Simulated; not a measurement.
**MnIr3: single points about a listed cell**

A set of self-consistent runs on MnIr3 under further strains and shifts, to map its energy surface near the listed cell.

Computed with an electronic-structure code (DFT PBEsol, scalar-relativistic, plane waves, PAW, unless a step's input says otherwise).

1 further run of the same task is left out (it didn't finish).

### 1 The structure to begin with

Symmetry: P6_3/mmc, No. 194, hexagonal system. Conventional cell: a = 5.471 Å, b = 5.471 Å, c = 4.329 Å, α = 90.00°, β = 90.00°, γ = 120.00°. Mn (site symmetry -6m2) is surrounded by 12 Ir at 2.67 to 2.74 Å. Ir (site symmetry mm2) has 4 Mn at 2.67 to 2.74 Å and 8 Ir at 2.69 to 2.76 Å as nearest neighbours.

As a file:

```
CELL_PARAMETERS angstrom
5.47079 0.00000 0.00000
-2.73539 4.73784 0.00000
0.00000 0.00000 4.32908
ATOMIC_POSITIONS crystal
Mn 0.33333 0.66667 0.75000
Mn 0.66667 0.33333 0.25000
Ir 0.16817 0.33635 0.25000
Ir 0.66365 0.83183 0.25000
Ir 0.16817 0.83183 0.25000
Ir 0.83183 0.66365 0.75000
Ir 0.33635 0.16817 0.75000
Ir 0.83183 0.16817 0.75000
```

The structure comes from the Materials Project (structure only).

### 2 Reference: the cell as listed

input.yaml

```yaml
crystal:
  lattice:
    - [5.4707855259, 0.0, 0.0]
    - [-2.735392763, 4.7378392441, 0.0]
    - [0.0, 0.0, 4.32908318]
  atoms:
    - { symbol: Mn, position: [0.33333333, 0.66666667, 0.75], spin: 4.0 }
    - { symbol: Mn, position: [0.66666667, 0.33333333, 0.25], spin: 4.0 }
    - { symbol: Ir, position: [0.16817322, 0.33634644, 0.25], spin: -1.0 }
    - { symbol: Ir, position: [0.66365356, 0.83182678, 0.25], spin: -1.0 }
    - { symbol: Ir, position: [0.16817322, 0.83182678, 0.25], spin: -1.0 }
    - { symbol: Ir, position: [0.83182678, 0.66365356, 0.75], spin: -1.0 }
    - { symbol: Ir, position: [0.33634644, 0.16817322, 0.75], spin: -1.0 }
    - { symbol: Ir, position: [0.83182678, 0.16817322, 0.75], spin: -1.0 }
basis:
  ecutwfc: 420
kpoints:
  mp_grid: { grid: [6, 6, 8] }
hamiltonian:
  xc: pbesol
scf:
  occupations: { method: gaussian, width: 0.1 }
output:
  forces: true
  stress: true
  eigenvalues: true
  populations: true
magnetization:
  spin_polarized: true
```

Run with:

```sh
$ dft run input.yaml --threads 1 --pin off --max-ram 2560MiB --backend cpu --events-out ev --progress --plain --runs-dir out
```

The log of the run:

```text
Warning: RAYON_NUM_THREADS=1 ignored (pool sized by the plan → 1); use --threads N
Engine: dft, x86_64-unknown-linux-gnu
Pseudopotentials: kind: paw
Pseudopotential: Mn, paw, valence charge 15, recommended cutoff 420 eV (normal), Mn.paw
Pseudopotential: Ir, paw, valence charge 17, recommended cutoff 420 eV (normal), Ir.paw
Functional definition: PBEsol
  exchange = pbesol_x
  correlation = pbesol_c
Crystal: 8 atoms, lattice volume = 112.209 Å³
Basis set: ecut = 420 eV, 2205 PW (Γ), exchange–correlation on 80×80×60 points (8 copies of the dense FFT grid, shifted against one another)
Bands: 88, of which v1, the nominal top of the filled ones, is band 66 counted from 1 (65 counted from 0)
Symmetry: 24 space group operations
Space group: P63/mmc (ITA 194), of the structure as read, at distance tolerance 4.8e-5 Å
Magnetic group: BNS 194.263 (UNI 1493), of the structure as read, at distance tolerance 4.8e-5 Å
k-points: 35 of 288
Non-local potential: Mn, projectors of the file, l = 0: 3, l = 1: 2, l = 2: 3, l = 3: 1
Non-local potential: Ir, projectors of the file, l = 0: 3, l = 1: 2, l = 2: 2, l = 3: 1
PAW form: soft (Blöchl's): semilocal exchange-correlation on the pseudo side does not see the compensation charge
PAW frozen core: Mn, regenerated for the run's functional, and the local potential with it (the file was generated under x = pbe(κ = 0.804, μ = 0.2195149727645171), c = pbe(β = 0.06672455060314922))
PAW frozen core: Ir, regenerated for the run's functional, and the local potential with it (the file was generated under x = pbe(κ = 0.804, μ = 0.2195149727645171), c = pbe(β = 0.06672455060314922))
PAW one-centre angular grid: Mn, 590 points (default); XC on 64 Gauss nodes
PAW one-centre angular grid: Ir, 590 points (default); XC on 64 Gauss nodes
Initial density: superposition of atomic densities (chi_scale 0.1, normalization cell, long waves kept (reshape's long-wave potential 0.00 eV rms))
Starting moments: Σ|m| = 14 μB on 8 of 8 sites
Initial wavefunctions: pseudopotential atomic-orbital guess
Functional: x = pbesol(κ = 0.804, μ = 0.12345679012345678), c = pbesol(β = 0.046)
SCF iter   1: F=—  HF=-78535.494766 eV  |F-HF|=—  |Δ(HF+E_count)|=         —  Δρ=1.08e-1 (↑4.86e-2 ↓1.08e-1)  dr2=1.62e1  dr2_m=5.01e0  M=3.371 μB ∫|m|=6.294 μB  β_m=0.30  ethr=3.10e-3  ⟨swp⟩=4.8  Hψ=19119  notcnv=0  defer=212
Mixer restart at iter 1: flushing history
preconditioner: auto → Kerker (q_TF=auto, 2.803 Å⁻¹)  [metal: Δε(μ)=0.009 eV  Ē_g=8.590 eV  σ=0.100 eV  W_gap=0.05  n_scr=44 (ndim 8)  ℏωp=28.9 eV  f_vac=0.000  D(μ)=9.05/eV (n_scr^D=118)]
spin=Collinear: Kerker preconditioning applied to the charge; magnetization (m = ρ↑ − ρ↓) channel mixes plain (no charge-response kernel on spin).
SCF iter   2: F=—  HF=-78533.755092 eV  |F-HF|=—  |Δ(HF+E_count)|=    1.74e0  Δρ=7.64e-2 (↑4.13e-2 ↓7.64e-2)  dr2=7.96e0  dr2_m=2.91e0  M=3.343 μB ∫|m|=6.033 μB  β_m=0.65  ethr=3.10e-3  ⟨swp⟩=2.3  Hψ=8447  notcnv=0  defer=850
SCF iter   3: F=—  HF=-78532.539755 eV  |F-HF|=—  |Δ(HF+E_count)|=    1.22e0  Δρ=1.20e-2 (↑1.20e-2 ↓6.66e-3)  dr2=5.26e-1  dr2_m=1.52e-2  M=3.597 μB ∫|m|=5.667 μB  β_m=0.62  ethr=3.10e-3  ⟨swp⟩=2.1  Hψ=9302  notcnv=0  defer=854
SCF iter   4: F=—  HF=-78532.467022 eV  |F-HF|=—  |Δ(HF+E_count)|=   7.27e-2  Δρ=1.14e-2 (↑1.14e-2 ↓4.90e-3)  dr2=1.97e-1  dr2_m=1.64e-2  M=3.477 μB ∫|m|=5.443 μB  β_m=0.67  ethr=3.99e-4  ⟨swp⟩=2.0  Hψ=8534  notcnv=0  defer=872
SCF iter   5: F=—  HF=-78532.601664 eV  |F-HF|=—  |Δ(HF+E_count)|=   1.35e-1  Δρ=5.74e-3 (↑5.74e-3 ↓4.65e-3)  dr2=1.16e-1  dr2_m=3.59e-4  M=3.533 μB ∫|m|=5.540 μB  β_m=0.84  ethr=1.50e-4  ⟨swp⟩=2.1  Hψ=9067  notcnv=0  defer=872
SCF iter   6: F=—  HF=-78532.622980 eV  |F-HF|=—  |Δ(HF+E_count)|=   2.13e-2  Δρ=1.47e-3 (↑1.47e-3 ↓1.14e-3)  dr2=2.35e-3  dr2_m=1.32e-3  M=3.604 μB ∫|m|=5.712 μB  β_m=0.92  ethr=8.76e-5  ⟨swp⟩=2.0  Hψ=8081  notcnv=0  defer=875
SCF iter   7: F=—  HF=-78532.623787 eV  |F-HF|=—  |Δ(HF+E_count)|=   8.07e-4  Δρ=9.61e-4 (↑9.61e-4 ↓2.12e-4)  dr2=1.42e-3  dr2_m=1.64e-4  M=3.614 μB ∫|m|=5.740 μB  β_m=0.96  ethr=1.78e-6  ⟨swp⟩=2.0  Hψ=9328  notcnv=0  defer=851
SCF iter   8: F=—  HF=-78532.623675 eV  |F-HF|=—  |Δ(HF+E_count)|=   1.12e-4  Δρ=4.99e-5 (↑4.99e-5 ↓4.53e-5)  dr2=8.52e-6  dr2_m=1.13e-6  M=3.610 μB ∫|m|=5.730 μB  β_m=0.98  ethr=1.08e-6  ⟨swp⟩=2.0  Hψ=6948  notcnv=0  defer=851
SCF iter   9: F=—  HF=-78532.623677 eV  |F-HF|=—  |Δ(HF+E_count)|=   2.11e-6  Δρ=2.08e-5 (↑1.29e-5 ↓2.08e-5)  dr2=1.63e-6  dr2_m=6.09e-8  M=3.610 μB ∫|m|=5.732 μB  β_m=0.99  ethr=6.46e-9  ⟨swp⟩=2.0  Hψ=8413  notcnv=0  defer=851
SCF iter  10: F=—  HF=-78532.623677 eV  |F-HF|=—  |Δ(HF+E_count)|=   1.71e-7  Δρ=3.32e-6 (↑2.02e-6 ↓3.32e-6)  dr2=3.43e-8  dr2_m=1.40e-9  M=3.610 μB ∫|m|=5.732 μB  β_m=0.99  ethr=1.23e-9  ⟨swp⟩=2.2  Hψ=7870  notcnv=0  defer=851
SCF iter  11: F=—  HF=-78532.623677 eV  |F-HF|=—  |Δ(HF+E_count)|=   3.54e-9  Δρ=1.33e-6 (↑1.15e-6 ↓1.33e-6)  dr2=8.49e-9  dr2_m=3.05e-11  M=3.610 μB ∫|m|=5.732 μB  β_m=1.00  ethr=2.59e-11  ⟨swp⟩=2.0  Hψ=8364  notcnv=0  defer=851
SCF iter  12: F=-78532.623677 eV  HF=-78532.623677 eV  |F-HF|=2.40e-8  |Δ(HF+E_count)|=   2.18e-9  Δρ=2.16e-6 (↑2.16e-6 ↓2.02e-6)  dr2=2.54e-8  dr2_m=2.23e-11  M=3.610 μB ∫|m|=5.732 μB  ethr=6.44e-12  ⟨swp⟩=8.3  Hψ=22158  notcnv=0
SCF 1 converged in 12 iterations: F = -78532.623677 eV  dr2 = 2.54e-8
SCF converged after 12 iterations
Magnetization: 3.6097 μB (67.8049 up, 64.1951 down)
Absolute magnetization: 5.7369 μB (∫|ρ↑−ρ↓|, with the PAW one-centre terms)
Spin contamination: 0.8722 ħ² per cell (⟨S²⟩ above its minimum at these occupations)
Per-site moments (μB) at R_I (Å): [(2.273815234849234, 1.1018058184311217), (2.2738152348492338, 1.1018058184311217), (-0.13748990016945042, 1.1018058184311217), (-0.13748990016944973, 1.101805818431122), (-0.13748990016945004, 1.101805818431122), (-0.13748990016945084, 1.1018058184311217), (-0.13748990016944926, 1.1018058184311217), (-0.13748990016944987, 1.101805818431122)]
Free energy (F): -78532.623677 eV
Harris-Foulkes:  -78532.623677 eV  (|F-HF|=2.40e-8)
Internal energy: -78532.582397 eV  (E = F + TS)
E sigma→0 (E₀):  -78532.603037 eV
Entropy (-TS):   -0.041280 eV (-5.160 meV/atom)
Fermi energy:    23.061937 eV
--- Per-component energies (eV) ---
  E_band       = -994.986276
  E_kinetic    = 4337.345762
  E_local      = -10039.203417  (includes V_loc(G=0)·N_el)
  E_nonlocal   = 937.513770
  E_hartree    = 3925.819335
  E_xc         = -1822.680518
  E_vxc        = -2085.658728  (∫ρ·V_xc dr)
  E_paw        = -57069.377817  (= ΣΔE_a)
  E_vpaw       = -1996.628258  (= ΣTr[D̂ρ^β])
  E_aug_tail   = 0.000341  (compensation charges beyond the density's cutoff)
  E_ewald      = -18803.930864
  E_core_change = 1.931009  (= ΣΔE_core)
  E_smearing   = -0.041280  (= −TS)
  E_closure    = 0.000000  (closes the sum)
  Σ components = -78532.623677   (vs F -78532.623677, Δ=0.00e0)
--- Forces (eV/Å), atoms counted from 1 ---
  atom   1  Mn     0.00000000    -0.00000000     0.00000000
  atom   2  Mn    -0.00000000     0.00000000    -0.00000000
  atom   3  Ir    -0.00000000     0.19563821    -0.00000000
  atom   4  Ir    -0.16942766    -0.09781911    -0.00000000
  atom   5  Ir     0.16942766    -0.09781911     0.00000000
  atom   6  Ir     0.00000000    -0.19563821     0.00000000
  atom   7  Ir     0.16942766     0.09781911     0.00000000
  atom   8  Ir    -0.16942766     0.09781911    -0.00000000
  max |Σ_I F_I| component: 2.78e-17 eV/Å
--- Stress (GPa, compression-positive) ---
      -14.758084      -0.000000      -0.000000
       -0.000000     -14.758084       0.000000
       -0.000000       0.000000     -12.767473
  P = ⅓ Tr σ = -14.0945 GPa (-140.945 kbar)
--- Band table (eV; the first three rows and the last of 70) ---
  k-point 0 ↑: bands = ["-69.6031", "-69.5605", "-69.5605", "-69.5527", "-69.5357", "-69.5357", "-57.4050", "-57.4049", "-26.7795", "-26.7610", "-26.6236", "-26.6057", "-26.6057", "-26.5237", "-26.5237", "-26.5183", "-26.5183", "-26.3420", "-26.3345", "-26.3144", "-26.3144", "-26.2488", "-26.2488", "-26.1948", "-26.1948", "-26.1756", "-26.1756", "-26.1623", "-26.1284", "-26.0880", "-26.0880", "-26.0413", "12.7482", "15.9000", "16.2806", "16.4779", "16.4779", "16.5364", "16.5415", "16.5415", "16.6280", "17.3860", "17.3860", "19.1554", "19.4799", "19.4799", "19.8542", "19.8542", "19.9303", "19.9303", "19.9544", "19.9650", "20.5411", "20.5853", "20.5853", "20.6128", "20.6128", "20.7245", "20.7245", "20.9914", "21.0848", "21.0848", "22.7944", "23.2224", "23.2224", "23.3536", "23.3536", "23.5017", "23.5017", "23.7038", "23.7038", "24.0151", "24.5086", "24.5734", "25.1163", "26.0759", "26.0759", "26.6944", "27.4092", "27.4092", "30.6957", "31.3439", "31.3439", "32.2233", "33.1515", "33.1515", "33.2503", "34.3496"]
  k-point 1 ↑: bands = ["-69.6012", "-69.5596", "-69.5596", "-69.5546", "-69.5367", "-69.5367", "-57.4050", "-57.4049", "-26.7664", "-26.7600", "-26.6490", "-26.6490", "-26.6311", "-26.5431", "-26.5431", "-26.4657", "-26.4657", "-26.3340", "-26.3203", "-26.3129", "-26.3129", "-26.2339", "-26.2339", "-26.1912", "-26.1912", "-26.1809", "-26.1809", "-26.1585", "-26.1366", "-26.0917", "-26.0917", "-26.0671", "12.9182", "15.8960", "16.0960", "16.2853", "16.2853", "16.3185", "16.6136", "16.6136", "17.2253", "17.7230", "17.7230", "18.8315", "18.8315", "19.0157", "19.2944", "19.8873", "19.8873", "19.9650", "19.9650", "20.1076", "20.4987", "20.4987", "20.6629", "20.6629", "20.9614", "21.2779", "21.2779", "21.3625", "21.3625", "21.3913", "22.1619", "23.2034", "23.2034", "23.2970", "23.2970", "23.5138", "23.5138", "23.5521", "23.5521", "23.9128", "24.3564", "24.4950", "24.8752", "25.8180", "25.8180", "26.6685", "27.2911", "27.2911", "31.1930", "31.1930", "31.3362", "32.1203", "32.1203", "32.2624", "32.7886", "34.5165"]
  k-point 2 ↑: bands = ["-69.5957", "-69.5600", "-69.5569", "-69.5569", "-69.5393", "-69.5393", "-57.4050", "-57.4049", "-26.7760", "-26.7284", "-26.6945", "-26.6945", "-26.6231", "-26.5989", "-26.5989", "-26.3787", "-26.3787", "-26.3111", "-26.3015", "-26.3015", "-26.2905", "-26.2135", "-26.2135", "-26.1982", "-26.1982", "-26.1787", "-26.1787", "-26.1600", "-26.1530", "-26.1352", "-26.1026", "-26.1026", "13.4057", "15.7322", "15.9439", "16.0963", "16.0963", "16.3813", "16.7777", "16.7777", "17.8539", "18.0301", "18.0301", "18.1855", "18.1855", "18.2120", "19.7048", "19.8648", "19.8648", "19.9209", "20.2031", "20.2031", "20.3544", "20.3544", "20.6856", "20.6856", "20.7798", "21.1270", "21.7011", "21.7011", "22.5089", "22.5089", "22.6081", "22.8651", "22.8651", "23.2007", "23.2007", "23.2444", "23.3314", "23.3314", "23.5866", "23.5866", "24.1990", "24.2335", "24.4564", "25.0662", "25.0662", "26.3794", "26.8920", "26.8920", "30.8014", "30.8014", "31.0815", "31.0815", "31.7373", "32.1619", "33.5439", "35.2164"]
  k-point 34 ↓: bands = ["-69.6303", "-69.6303", "-69.6267", "-69.6267", "-69.6137", "-69.6137", "-54.9143", "-54.9143", "-26.6909", "-26.6909", "-26.6861", "-26.6861", "-26.6536", "-26.6536", "-26.5162", "-26.5162", "-26.4507", "-26.4507", "-26.3683", "-26.3683", "-26.3475", "-26.3475", "-26.2721", "-26.2721", "-26.2536", "-26.2536", "-23.8432", "-23.8432", "-23.8030", "-23.8030", "-23.8026", "-23.8026", "16.3561", "16.3561", "16.5579", "16.5579", "17.3049", "17.3049", "17.6913", "17.6913", "18.0999", "18.0999", "18.1246", "18.1246", "18.5746", "18.5746", "19.0541", "19.0541", "19.1647", "19.1647", "19.7028", "19.7028", "19.9440", "19.9440", "20.3217", "20.3217", "20.9017", "20.9017", "21.7124", "21.7124", "21.8321", "21.8321", "22.1978", "22.1978", "23.5189", "23.5189", "23.9436", "23.9436", "24.1686", "24.1686", "24.2140", "24.2140", "24.3780", "24.3780", "24.5987", "24.5987", "24.6979", "24.6979", "29.9704", "29.9704", "31.5361", "31.5361", "32.4059", "32.4059", "36.2054", "36.2054", "36.4914", "36.4914"]
--- Löwdin populations: 8 sites ---
  site symbol       q [e]    m [muB]
     0     Mn     14.6880     2.3417
     1     Mn     14.6880     2.3417
     2     Ir     16.8292    -0.1595
     3     Ir     16.8292    -0.1595
     4     Ir     16.8292    -0.1595
     5     Ir     16.8292    -0.1595
     6     Ir     16.8292    -0.1595
     7     Ir     16.8292    -0.1595
  spilling = 0.012490 (of n_electrons = 132.000000)
```

Run time: 29 s. Hardware: 1 thread of AMD EPYC 9R45 (Zen 5), shared host; peak memory 0.84 GiB.

Site by site:

| atom | moment in the atom's sphere (μB) | Löwdin electrons |
| --- | --- | --- |
| Mn1 | 2.27 | 14.69 |
| Mn2 | 2.27 | 14.69 |
| Ir3 | -0.14 | 16.83 |
| Ir4 | -0.14 | 16.83 |
| Ir5 | -0.14 | 16.83 |
| Ir6 | -0.14 | 16.83 |
| Ir7 | -0.14 | 16.83 |
| Ir8 | -0.14 | 16.83 |

The Löwdin counts miss 1.65 of the 132 electrons, which the atomic orbitals do not span, so they are no charges.

[end of part 1 of 3]
